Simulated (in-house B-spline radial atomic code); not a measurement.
# Md⁺: ionisation energy by several methods

Wanted: one ionisation energy, Md⁺ to configuration [Rn] 5f13, up the ladder of functionals.

Method: non-relativistic, several functionals, spin-polarised; spherical all-electron atom at the radial basis limit. Code: in-house B-spline radial atomic code version 1.

**1. The system**

```
element       : mendelevium (Z = 101)
charge        : +1
electrons     : 100
configuration : [Rn] 5f13 7s1
nucleus       : point
```

The outer shells:

[Rn] 5f13 7s1
```
[Rn] core
5f [↑↓][↑↓][↑↓][↑↓][↑↓][↑↓][↑ ]
7s [↑ ]
```

Where spins are not typed, each open shell is filled with up spins first.

**2. TPSS**

The run's settings:

```ini
Z = 101
electrons = 100.0
configuration = [Rn] 5f13 7s1
hamiltonian = nr
method = tpss,tpss
spin_polarised = True
```

Main fields of the result record, rounded:

```text
{
  "status": "converged",
  "scf [iteration, energy, orbital gradient]": [
    [1, -32034.9658773, 0.147],
    [2, -32034.9701032, 0.00251],
    [3, -32034.9701887, 0.001],
    [4, -32034.9702025, 0.000611],
    [5, -32034.9702007, 0.000372],
    [6, -32034.9702054, 0.000147],
    [7, -32034.9702062, 3.24e-05],
    [8, -32034.9702062, 6.35e-06],
    [9, -32034.9702062, 6.75e-07]
  ],
  "energy [hartree]": {"total": -32034.9702062, "kinetic": 32029.1022246, "nuclear": -76018.3508715, "coulomb": 12461.6963604, "xc": -507.417919588},
  "orbitals [hartree, bohr; first row names the columns]": [
    ["name", "occ", "eps", "<r>", "<r^2>", "<1/r>", "r_max", "density_at_nucleus", "spin_orbit_zeta"],
    ["1s up", 1.0, -4483.6086, 0.014959, 0.00029886, 100.45, 0.0099371, 324500.0, "-"],
    ["1s down", 1.0, -4483.6084, 0.014959, 0.00029886, 100.45, 0.0099371, 324500.0, "-"],
    ["2s up", 1.0, -792.29161, 0.062388, 0.0045569, 23.917, 0.053612, 36730.0, "-"],
    ["2s down", 1.0, -792.29116, 0.062388, 0.0045569, 23.917, 0.053612, 36730.0, "-"],
    ["2p up", 3.0, -768.81829, 0.05256, 0.0033385, 23.964, 0.041456, "-", 99.077],
    ["2p down", 3.0, -768.81798, 0.05256, 0.0033385, 23.964, 0.041456, "-", 99.077],
    ["3s up", 1.0, -205.73829, 0.15419, 0.027062, 9.4994, 0.14404, 8651.4, "-"],
    ["3s down", 1.0, -205.73067, 0.15419, 0.027062, 9.4995, 0.14403, 8651.7, "-"],
    ["3p up", 3.0, -194.04389, 0.14591, 0.02458, 9.4672, 0.1347, "-", 22.823],
    ["3p down", 3.0, -194.03692, 0.14591, 0.02458, 9.4674, 0.1347, "-", 22.824],
    ["3d up", 5.0, -172.26865, 0.12595, 0.018433, 9.4289, 0.10461, "-", 3.8762],
    ["3d down", 5.0, -172.2635, 0.12595, 0.018433, 9.4291, 0.10461, "-", 3.8764],
    ["4s up", 1.0, -54.391022, 0.32341, 0.11751, 4.3868, 0.31023, 2415.7, "-"],
    ["4s down", 1.0, -54.389017, 0.3234, 0.1175, 4.3869, 0.31023, 2415.7, "-"],
    ["4p up", 3.0, -48.804075, 0.32139, 0.11685, 4.3144, 0.30616, "-", 6.1648],
    ["4p down", 3.0, -48.801641, 0.32138, 0.11684, 4.3144, 0.30616, "-", 6.1647],
    ["4d up", 5.0, -38.365897, 0.31445, 0.11331, 4.1767, 0.29251, "-", 0.9672],
    ["4d down", 5.0, -38.362385, 0.31444, 0.1133, 4.1767, 0.29252, "-", 0.96715],
    ["5s up", 1.0, -11.954691, 0.65266, 0.47533, 2.0876, 0.62302, 651.7, "-"],
    ["5s down", 1.0, -11.932156, 0.65248, 0.47508, 2.0883, 0.62289, 652.25, "-"],
    ["5p up", 3.0, -9.6656714, 0.67503, 0.51074, 1.9994, 0.63737, "-", 1.5691],
    ["5p down", 3.0, -9.6421267, 0.67483, 0.51047, 2.0002, 0.6372, "-", 1.5706],
    ["4f up", 7.0, -23.779713, 0.29537, 0.10089, 3.9725, 0.24377, "-", 0.21552],
    ["4f down", 7.0, -23.773489, 0.29536, 0.10087, 3.9725, 0.24379, "-", 0.21551],
    ["5d up", 5.0, -5.5972964, 0.7344, 0.61175, 1.8032, 0.67114, "-", 0.20991],
    ["5d down", 5.0, -5.5718851, 0.73422, 0.61154, 1.8039, 0.67086, "-", 0.21014],
    ["6s up", 1.0, -1.6996033, 1.5035, 2.5282, 0.85383, 1.3491, 110.38, "-"],
    ["6s down", 1.0, -1.6839197, 1.5057, 2.5344, 0.85182, 1.3512, 109.58, "-"],
    ["6p up", 3.0, -1.0862658, 1.7028, 3.2728, 0.74843, 1.4805, "-", 0.21293],
    ["6p down", 3.0, -1.0725543, 1.7034, 3.2714, 0.74725, 1.4833, "-", 0.21156],
    ["5f up", 7.0, -0.77677602, 0.99451, 1.1987, 1.332, 0.77221, "-", 0.026245],
    ["5f down", 6.0, -0.7516768, 0.99723, 1.2066, 1.3297, 0.77191, "-", 0.026178],
    ["7s up", 1.0, -0.29716522, 4.1679, 19.384, 0.2937, 3.737, 10.869, "-"]
  ],
  "sum_r [bohr^k]": {"-1": 752.6569, "1": 55.80638, "2": 73.73675},
  "density_at_nucleus [bohr^-3]": 746131.4,
  "spin_density_at_nucleus [bohr^-3]": 10.84271,
  "mass_velocity [hartree]": -9023.926,
  "darwin [hartree]": 6303.58,
  "radius_at_0.001 [bohr]": 4.62,
  "radius_enclosing [bohr]": {"0.5": 0.3273, "0.9": 1.274, "0.99": 3.033},
  "slater [hartree]": {
    "F0(5f up,5f up)": 0.91683,
    "F2(5f up,5f up)": 0.45547,
    "F4(5f up,5f up)": 0.29813,
    "F6(5f up,5f up)": 0.2193,
    "F0(5f up,5f down)": 0.91572,
    "F2(5f up,5f down)": 0.45463,
    "F4(5f up,5f down)": 0.2975,
    "F6(5f up,5f down)": 0.21881,
    "F0(5f up,7s up)": 0.27788,
    "G3(5f up,7s up)": 0.0090372,
    "F0(5f down,5f down)": 0.91461,
    "F2(5f down,5f down)": 0.4538,
    "F4(5f down,5f down)": 0.29688,
    "F6(5f down,5f down)": 0.21832,
    "F0(5f down,7s up)": 0.27784,
    "F0(7s up,7s up)": 0.21626
  },
  "ionisation_energy [hartree]": 0.379131739
}
```

It took 0.51 s on 1 thread, shared host.

The run also solves the next ion with the same method; the record keeps the difference, ionisation_energy. radius_at_0.001 is where the density falls to 0.001 electrons per bohr³. Meta-GGA runs start from a PBE run whose iterations are not counted.

Radial density 4πr²n(r) and radial functions P(r) = rR(r):

```
r (bohr)      4πr²n  5f down    7s up
 0.00169      19.04   0.0000   0.0166
 0.00273      40.28   0.0000   0.0239
 0.00440      74.84   0.0000   0.0319
 0.00708      114.1   0.0001   0.0367
  0.0114      131.7   0.0003   0.0302
  0.0184      122.9   0.0019   0.0024
  0.0296      151.8   0.0100  -0.0419
  0.0477      191.0   0.0447  -0.0549
  0.0769      166.1   0.1593   0.0221
   0.124      187.5   0.4031   0.0791
   0.199      132.0   0.5864  -0.0620
   0.321      123.5   0.1893  -0.0592
   0.518      51.31  -0.7331   0.1615
   0.834      39.83  -1.0816  -0.0898
    1.34      14.10  -0.6767  -0.2396
    2.17      3.637  -0.2378   0.2135
    3.49     0.4926  -0.0459   0.5651
    5.62     0.1312  -0.0035   0.3612
    9.05   0.004072  -0.0001   0.0638
    14.6  3.300e-06   0.0000   0.0018
```

On the record's full grid the radial density has clear maxima near r = 0.011, 0.048, 0.12, 0.25, 0.66 bohr.

X-ray form factor of the spherical density:

```csv
sinθ/λ (1/Å),f (electrons)
0,100.000
0.1,95.436
0.2,86.332
0.3,76.518
0.4,67.795
0.6,54.498
0.8,45.114
1,38.440
1.4,29.267
1.8,22.224
2.5,14.764
4,9.049
6,4.911
```

**3. RPBE**

The run's settings:

```ini
Z = 101
electrons = 100.0
configuration = [Rn] 5f13 7s1
hamiltonian = nr
method = rpbe,pbe
spin_polarised = True
```

Main fields:

```text
{
  "status": "converged",
  "scf [iteration, energy, orbital gradient]": [
    [1, -32032.3538516, 1.39],
    [2, -32030.0900161, 0.489],
    [3, -32035.7097943, 0.124],
    [4, -32036.1429565, 0.0474],
    [5, -32035.8920473, 0.0918],
    [6, -32036.2368961, 0.0085],
    [7, -32036.239457, 0.000469],
    [8, -32036.2394636, 7.51e-05],
    [9, -32036.2394637, 1.23e-05],
    [10, -32036.2394637, 1.27e-06],
    [11, -32036.2394637, 1.73e-07]
  ],
  "energy [hartree]": {"total": -32036.2394637, "kinetic": 32030.3604352, "nuclear": -76021.0195982, "coulomb": 12463.1297552, "xc": -508.710055861},
  "orbitals [hartree, bohr; first row names the columns]": [
    ["name", "occ", "eps", "<r>"],
    ["1s up", 1.0, -4481.5849, 0.014961],
    ["1s down", 1.0, -4481.5847, 0.014961],
    ["2s up", 1.0, -792.04345, 0.062398],
    ["2s down", 1.0, -792.04271, 0.062397],
    ["2p up", 3.0, -768.73125, 0.052559],
    ["2p down", 3.0, -768.73079, 0.052559],
    ["3s up", 1.0, -205.63418, 0.15423],
    ["3s down", 1.0, -205.62636, 0.15423],
    ["3p up", 3.0, -193.99489, 0.14591],
    ["3p down", 3.0, -193.98768, 0.14591],
    ["3d up", 5.0, -172.2613, 0.12593],
    ["3d down", 5.0, -172.25596, 0.12593],
    ["4s up", 1.0, -54.291455, 0.32362],
    ["4s down", 1.0, -54.288512, 0.32361],
    ["4p up", 3.0, -48.736634, 0.32151],
    ["4p down", 3.0, -48.733484, 0.3215],
    ["4d up", 5.0, -38.334917, 0.31447],
    ["4d down", 5.0, -38.331138, 0.31446],
    ["5s up", 1.0, -11.911124, 0.65231],
    ["5s down", 1.0, -11.888037, 0.65215],
    ["5p up", 3.0, -9.6326711, 0.67465],
    ["5p down", 3.0, -9.6089753, 0.67448],
    ["4f up", 7.0, -23.775188, 0.29534],
    ["4f down", 7.0, -23.769218, 0.29533],
    ["5d up", 5.0, -5.5789842, 0.73414],
    ["5d down", 5.0, -5.5542146, 0.73399],
    ["6s up", 1.0, -1.6871626, 1.5013],
    ["6s down", 1.0, -1.6716927, 1.5033],
    ["6p up", 3.0, -1.0774346, 1.7029],
    ["6p down", 3.0, -1.063767, 1.7044],
    ["5f up", 7.0, -0.77614702, 0.99461],
    ["5f down", 6.0, -0.7522768, 0.99698],
    ["7s up", 1.0, -0.29901532, 4.1562]
  ],
  "sum_r [bohr^k]": {"-1": 752.6834, "1": 55.78819, "2": 73.67273},
  "ionisation_energy [hartree]": 0.387371318
}
```

Wall time 0.31 s (1 thread, shared host).

**4. revTPSS**

The run's settings:

```ini
Z = 101
electrons = 100.0
configuration = [Rn] 5f13 7s1
hamiltonian = nr
method = revtpss,revtpss
spin_polarised = True
```

Main fields:

```text
{
  "status": "converged",
  "scf [iteration, energy, orbital gradient]": [
    [1, -32032.9864504, 0.145],
    [2, -32032.9897148, 0.00247],
    [3, -32032.9897869, 0.00125],
    [4, -32032.989799, 0.000788],
    [5, -32032.989799, 0.000315],
    [6, -32032.9898015, 0.000198],
    [7, -32032.9898029, 4.47e-05],
    [8, -32032.9898029, 7.75e-06],
    [9, -32032.9898029, 1.06e-06],
    [10, -32032.9898029, 1.35e-07]
  ],
  "energy [hartree]": {"total": -32032.9898029, "kinetic": 32027.0571343, "nuclear": -76016.452985, "coulomb": 12461.8265761, "xc": -505.420528328},
  "orbitals [hartree, bohr; first row names the columns]": [
    ["name", "occ", "eps", "<r>"],
    ["1s up", 1.0, -4483.5945, 0.014958],
    ["1s down", 1.0, -4483.5943, 0.014958],
    ["2s up", 1.0, -792.2638, 0.062391],
    ["2s down", 1.0, -792.26315, 0.062391],
    ["2p up", 3.0, -768.68834, 0.052568],
    ["2p down", 3.0, -768.6879, 0.052568],
    ["3s up", 1.0, -205.71952, 0.15421],
    ["3s down", 1.0, -205.71204, 0.15421],
    ["3p up", 3.0, -194.0062, 0.14593],
    ["3p down", 3.0, -193.99931, 0.14593],
    ["3d up", 5.0, -172.2729, 0.12595],
    ["3d down", 5.0, -172.26768, 0.12594],
    ["4s up", 1.0, -54.366017, 0.32352],
    ["4s down", 1.0, -54.363519, 0.32351],
    ["4p up", 3.0, -48.779259, 0.3215],
    ["4p down", 3.0, -48.776361, 0.32149],
    ["4d up", 5.0, -38.360982, 0.3145],
    ["4d down", 5.0, -38.357114, 0.31448],
    ["5s up", 1.0, -11.942151, 0.65255],
    ["5s down", 1.0, -11.920004, 0.65238],
    ["5p up", 3.0, -9.6537867, 0.67498],
    ["5p down", 3.0, -9.6306924, 0.67479],
    ["4f up", 7.0, -23.783483, 0.29537],
    ["4f down", 7.0, -23.777167, 0.29536],
    ["5d up", 5.0, -5.591977, 0.73436],
    ["5d down", 5.0, -5.5670599, 0.73418],
    ["6s up", 1.0, -1.7034625, 1.5028],
    ["6s down", 1.0, -1.6879474, 1.5054],
    ["6p up", 3.0, -1.0891268, 1.7007],
    ["6p down", 3.0, -1.0757808, 1.7015],
    ["5f up", 7.0, -0.77676267, 0.99463],
    ["5f down", 6.0, -0.75187564, 0.99726],
    ["7s up", 1.0, -0.29841035, 4.1698]
  ],
  "sum_r [bohr^k]": {"-1": 752.6381, "1": 55.79723, "2": 73.67918},
  "ionisation_energy [hartree]": 0.377584324
}
```

Run time: 0.49 s. Hardware: 1 thread, shared host.

**5. BP86**

The run's settings:

```ini
Z = 101
electrons = 100.0
configuration = [Rn] 5f13 7s1
hamiltonian = nr
method = b88,p86
spin_polarised = True
```

Main fields:

```text
{
  "status": "converged",
  "scf [iteration, energy, orbital gradient]": [
    [1, -32034.5612253, 1.37],
    [2, -32032.2624809, 0.492],
    [3, -32037.9078983, 0.125],
    [4, -32038.3554953, 0.0492],
    [5, -32038.0821338, 0.0951],
    [6, -32038.4554739, 0.00869],
    [7, -32038.4581771, 0.000491],
    [8, -32038.4581844, 2.92e-05],
    [9, -32038.4581844, 4.31e-06],
    [10, -32038.4581844, 1.27e-06],
    [11, -32038.4581844, 3.35e-08]
  ],
  "energy [hartree]": {"total": -32038.4581844, "kinetic": 32032.4077228, "nuclear": -76023.4672381, "coulomb": 12463.5405727, "xc": -510.939241803},
  "orbitals [hartree, bohr; first row names the columns]": [
    ["name", "occ", "eps", "<r>"],
    ["1s up", 1.0, -4481.8644, 0.014962],
    ["1s down", 1.0, -4481.8642, 0.014962],
    ["2s up", 1.0, -792.08386, 0.062397],
    ["2s down", 1.0, -792.08311, 0.062397],
    ["2p up", 3.0, -768.82521, 0.052555],
    ["2p down", 3.0, -768.82474, 0.052555],
    ["3s up", 1.0, -205.65156, 0.15423],
    ["3s down", 1.0, -205.64386, 0.15423],
    ["3p up", 3.0, -194.0243, 0.14591],
    ["3p down", 3.0, -194.01719, 0.1459],
    ["3d up", 5.0, -172.28039, 0.12593],
    ["3d down", 5.0, -172.27508, 0.12592],
    ["4s up", 1.0, -54.299572, 0.32365],
    ["4s down", 1.0, -54.296557, 0.32364],
    ["4p up", 3.0, -48.748366, 0.32153],
    ["4p down", 3.0, -48.745163, 0.32152],
    ["4d up", 5.0, -38.344501, 0.3145],
    ["4d down", 5.0, -38.340717, 0.31449],
    ["5s up", 1.0, -11.915165, 0.6522],
    ["5s down", 1.0, -11.892461, 0.65204],
    ["5p up", 3.0, -9.6373957, 0.67453],
    ["5p down", 3.0, -9.6141225, 0.67437],
    ["4f up", 7.0, -23.784788, 0.29536],
    ["4f down", 7.0, -23.778899, 0.29535],
    ["5d up", 5.0, -5.5830864, 0.73407],
    ["5d down", 5.0, -5.5588706, 0.73395],
    ["6s up", 1.0, -1.6925661, 1.502],
    ["6s down", 1.0, -1.6781219, 1.5036],
    ["6p up", 3.0, -1.083424, 1.7061],
    ["6p down", 3.0, -1.0703761, 1.7049],
    ["5f up", 7.0, -0.78075863, 0.99507],
    ["5f down", 6.0, -0.75772305, 0.99719],
    ["7s up", 1.0, -0.30874762, 4.0887]
  ],
  "sum_r [bohr^k]": {"-1": 752.7076, "1": 55.7365, "2": 73.05863},
  "ionisation_energy [hartree]": 0.390709062
}
```

Wall time 0.28 s (1 thread, shared host).

**6. LDA (VWN5)**

The run's settings:

```ini
Z = 101
electrons = 100.0
configuration = [Rn] 5f13 7s1
hamiltonian = nr
method = lda,vwn
spin_polarised = True
```

Main fields:

```text
{
  "status": "converged",
  "scf [iteration, energy, orbital gradient]": [
    [1, -32020.7408042, 1.12],
    [2, -32018.2989243, 0.503],
    [3, -32023.9891882, 0.13],
    [4, -32024.4654751, 0.0525],
    [5, -32024.1510719, 0.101],
    [6, -32024.5765598, 0.00873],
    [7, -32024.5793041, 0.000541],
    [8, -32024.5793131, 2.3e-05],
    [9, -32024.5793131, 5.31e-06],
    [10, -32024.5793131, 5.27e-07]
  ],
  "energy [hartree]": {"total": -32024.5793131, "kinetic": 32016.495937, "nuclear": -76006.3135236, "coulomb": 12462.2019672, "xc": -496.963693628},
  "orbitals [hartree, bohr; first row names the columns]": [
    ["name", "occ", "eps", "<r>"],
    ["1s up", 1.0, -4479.0591, 0.014968],
    ["1s down", 1.0, -4479.0588, 0.014968],
    ["2s up", 1.0, -791.70586, 0.06242],
    ["2s down", 1.0, -791.7048, 0.06242],
    ["2p up", 3.0, -768.60373, 0.052566],
    ["2p down", 3.0, -768.60304, 0.052566],
    ["3s up", 1.0, -205.55975, 0.1543],
    ["3s down", 1.0, -205.55243, 0.1543],
    ["3p up", 3.0, -193.97829, 0.14595],
    ["3p down", 3.0, -193.97142, 0.14595],
    ["3d up", 5.0, -172.26517, 0.12594],
    ["3d down", 5.0, -172.25979, 0.12594],
    ["4s up", 1.0, -54.249478, 0.32398],
    ["4s down", 1.0, -54.245165, 0.32397],
    ["4p up", 3.0, -48.719271, 0.3218],
    ["4p down", 3.0, -48.714832, 0.32179],
    ["4d up", 5.0, -38.337416, 0.31469],
    ["4d down", 5.0, -38.332604, 0.31467],
    ["5s up", 1.0, -11.89767, 0.65218],
    ["5s down", 1.0, -11.875352, 0.65205],
    ["5p up", 3.0, -9.6263695, 0.67446],
    ["5p down", 3.0, -9.603591, 0.67432],
    ["4f up", 7.0, -23.793757, 0.29546],
    ["4f down", 7.0, -23.787374, 0.29544],
    ["5d up", 5.0, -5.579563, 0.73405],
    ["5d down", 5.0, -5.5560572, 0.73396],
    ["6s up", 1.0, -1.6985502, 1.5011],
    ["6s down", 1.0, -1.6842184, 1.5027],
    ["6p up", 3.0, -1.0892273, 1.7056],
    ["6p down", 3.0, -1.0761765, 1.7046],
    ["5f up", 7.0, -0.78391103, 0.99569],
    ["5f down", 6.0, -0.76170495, 0.9977],
    ["7s up", 1.0, -0.30995911, 4.0617]
  ],
  "sum_r [bohr^k]": {"-1": 752.5378, "1": 55.71824, "2": 72.85933},
  "ionisation_energy [hartree]": 0.396299778
}
```

Wall time 0.26 s (1 thread, shared host).

**7. Results**

| method | rung | total energy (hartree) | ΔSCF (eV) | −ε highest (eV) | ΔSCF less tabulated (eV) |
| --- | --- | --- | --- | --- | --- |
| LDA (VWN5) | LDA | -32024.5793 | 10.784 | 8.434 (7s up) | -1.616 |
| RPBE | GGA | -32036.2395 | 10.541 | 8.137 (7s up) | -1.859 |
| BP86 | GGA | -32038.4582 | 10.632 | 8.401 (7s up) | -1.768 |
| TPSS | meta-GGA | -32034.9702 | 10.317 | 8.086 (7s up) | -2.083 |
| revTPSS | meta-GGA | -32032.9898 | 10.275 | 8.120 (7s up) | -2.125 |

**Reading.** Against the tabulated ionisation energy, 12.4 ± 0.4 eV (semi-empirical; NIST Atomic Spectra Database), the best here is LDA (VWN5) (-1.616 eV) and the worst revTPSS (-2.125 eV, or 17 %). Mean absolute error by rung (exchange-only levels left out): LDA 1.62 eV, GGA 1.81 eV, meta-GGA 2.10 eV. All methods miss on the same side by much the same amount, which points to something that they share. These runs lack relativity altogether, which can outweigh the gaps between the methods, so the nearest may be so by luck. These runs leave out relativity, which matters at this nuclear charge. Open shells are averaged (over orientations, and over spins where the run is restricted), while tables refer to the lowest levels. For the semilocal functionals minus the highest level recovers only 77 to 79 % of their own ΔSCF value, a mark of self-interaction.

Cost against accuracy (CPU time on one thread of a shared host; * marks runs that also wrote radial tables):

| method | CPU time | miss (eV) |
| --- | --- | --- |
| LDA (VWN5) | 0.26 s | -1.616 |
| BP86 | 0.28 s | -1.768 |
| RPBE* | 0.31 s | -1.859 |
| revTPSS | 0.49 s | -2.125 |
| TPSS* | 0.51 s | -2.083 |
